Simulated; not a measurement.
# HfOs (Pm-3m): equation of state with a fit in Python

Where is the equilibrium volume of HfOs (Pm-3m), and how stiff is it? The task is an equation of state with a fit, for HfOs (Pm-3m).

Computed with the Python package of the program. Level of theory: DFT PBE, plane waves, PAW.

## 1. Starting point

The structure is cubic, space group Pm-3m (No. 221). The conventional cell has a = 3.239 Å, b = 3.239 Å, c = 3.239 Å, α = 90.00°, β = 90.00°, γ = 90.00°. Hf (site symmetry m-3m) is surrounded by 8 Os at 2.81 Å. Around Os (site symmetry m-3m) lie 8 Hf at 2.81 Å.

No structure file is read: the coordinates are typed or built in the script.

## 2. The script

Input file eos_hfos.py:

```python
'''Bulk modulus of HfOs from an E(V) curve.'''

import dft
from ase.eos import EquationOfState
from ase.units import GPa
import numpy as np

vectors0 = np.array([
    [3.239, 0.0, 0.0],
    [0.0, 3.239, 0.0],
    [0.0, 0.0, 3.239],
])
sites = [
    ('Hf', (0.0, 0.0, 0.0)),
    ('Os', (0.5, 0.5, 0.5)),
]


def on_lattice(cell):
    crystal = dft.Crystal(lattice=dft.Lattice.of(cell))
    for symbol, position in sites:
        crystal = crystal.atom(symbol, position)
    return crystal


def main() -> None:
    # uniform scaling of the cell
    volumes, energies, pressures = [], [], []
    for scale in np.linspace(0.95, 1.07, 5):
        cell = vectors0 * scale ** (1 / 3)
        calculation = on_lattice(cell).calculation()
        calculation = calculation.functional('pbe')
        calculation = calculation.basis(470).occupations('cold')
        calculation = calculation.scf(tolerance=1e-07)
        calculation = calculation.kpoints(7, 7, 7)
        calculation = calculation.stress()
        rep = calculation.run(threads=1).report
        volumes.append(abs(np.linalg.det(cell)) / len(sites))
        energies.append(rep['free_energy_ev'] / len(sites))
        pressures.append(np.trace(rep['stress_gpa']) / 3)
        print(f'V = {volumes[-1]:8.4f} A^3/atom  F = {energies[-1]:.5f} eV/atom  P = {pressures[-1]:8.3f} GPa')

    eos = EquationOfState(volumes, energies, eos='birchmurnaghan')
    v0, e0, bulk = eos.fit()
    print(f'V0 = {v0:.4f} A^3/atom, E0 = {e0:.5f} eV/atom, B = {bulk / GPa:.1f} GPa')


if __name__ == '__main__':
    main()
```

## 3. What the engine is handed

The engine receives this input (first run):

```yaml
crystal:
  lattice:
    - [3.1840910873001578, 0.0, 0.0]
    - [0.0, 3.1840910873001578, 0.0]
    - [0.0, 0.0, 3.1840910873001578]
  atoms:
    - { symbol: Hf, position: [0.0, 0.0, 0.0] }
    - { symbol: Os, position: [0.5, 0.5, 0.5] }
basis:
  ecutwfc: 470.0
kpoints:
  mp_grid:
    grid: [7, 7, 7]
hamiltonian:
  xc: pbe
scf:
  convergence:
    dr2_threshold: 1.0e-07
  occupations:
    method: cold
output:
  stress: true
```

## 4. Running it

Run with:

```console
$ python eos_hfos.py
```

Standard output:

```text
DeckWarning: output.stress: scf.convergence.dr2_threshold = 1e-7 eV (the SCF's general default) is looser than the 2e-10 eV advised for a printed stress (1e-10 eV for each atom of the cell: 2). What an SCF threshold leaves in a stress goes as its square root, [...]
V =  16.1409 A^3/atom  F = -13553.55312 eV/atom  P =   18.928 GPa
V =  16.6506 A^3/atom  F = -13553.59886 eV/atom  P =   10.065 GPa
V =  17.1603 A^3/atom  F = -13553.61852 eV/atom  P =    2.481 GPa
V =  17.6700 A^3/atom  F = -13553.61581 eV/atom  P =   -4.011 GPa
V =  18.1797 A^3/atom  F = -13553.59394 eV/atom  P =   -9.607 GPa
V0 = 17.3459 A^3/atom, E0 = -13553.61994 eV/atom, B = 225.7 GPa
```

(Warnings from the package without file and line, shortened.)

Wall time 7.8 s (1 thread, shared host).

## 5. Inputs of later runs

The engine's inputs for some of the other runs:

Run 2, against run 1:

```diff
@@ -3,3 +3,3 @@
-    - [3.1840910873001578, 0.0, 0.0]
-    - [0.0, 3.1840910873001578, 0.0]
-    - [0.0, 0.0, 3.1840910873001578]
+    - [3.2172610899604512, 0.0, 0.0]
+    - [0.0, 3.2172610899604512, 0.0]
+    - [0.0, 0.0, 3.2172610899604512]
```

Run 4, against run 1:

```diff
@@ -3,3 +3,3 @@
-    - [3.1840910873001578, 0.0, 0.0]
-    - [0.0, 3.1840910873001578, 0.0]
-    - [0.0, 0.0, 3.1840910873001578]
+    - [3.281623308973554, 0.0, 0.0]
+    - [0.0, 3.281623308973554, 0.0]
+    - [0.0, 0.0, 3.281623308973554]
```

Run 5, against run 1:

```diff
@@ -3,3 +3,3 @@
-    - [3.1840910873001578, 0.0, 0.0]
-    - [0.0, 3.1840910873001578, 0.0]
-    - [0.0, 0.0, 3.1840910873001578]
+    - [3.312878745411966, 0.0, 0.0]
+    - [0.0, 3.312878745411966, 0.0]
+    - [0.0, 0.0, 3.312878745411966]
```

Lines on the test bed's own set-up are left out of the output.

## 6. What each run gave

From the records of these 5 runs:

| run | volume (Å³/atom) | energy from run 3 (meV/atom) | pressure (GPa) | SCF cycles | CPU time (s) |
| --- | --- | --- | --- | --- | --- |
| 1 | 16.141 | 65.40 | 18.93 | 7 | 1.6 |
| 2 | 16.651 | 19.66 | 10.06 | 6 | 1.1 |
| 3 | 17.160 | 0.00 | 2.48 | 6 | 0.99 |
| 4 | 17.670 | 2.71 | -4.01 | 7 | 1.1 |
| 5 | 18.180 | 24.58 | -9.61 | 6 | 1.4 |

Energies are free energies F = E - TS of the smeared occupations. 

## 7. Summary of results

| quantity | value |
| --- | --- |
| runs compared | 5 |
| range of energy | 65.40 meV/atom |
| lowest point, volume (Å³/atom) | 17.160 |
| equilibrium volume (fit) | 17.35 Å³/atom |
| bulk modulus (fit) | 226 GPa |

In words: A third-order Birch-Murnaghan fit through the 5 points has its minimum at 17.35 Å³ an atom, 2.1 % above the typed cell, with a bulk modulus of 226 GPa and dB/dP = 4.2. From that minimum the energy rises by 66.8 meV an atom on the compressed side and 26.0 meV on the expanded side. Caveats:
- Spin is left out of this run.
- For a metal this k-point mesh is coarse: on a finer one energies can move by several to tens of meV an atom and pressures by half a GPa or more, differences at one mesh by less.
- Pressure is positive in compression.
- Spin-orbit coupling, which matters for elements this heavy, is left out.
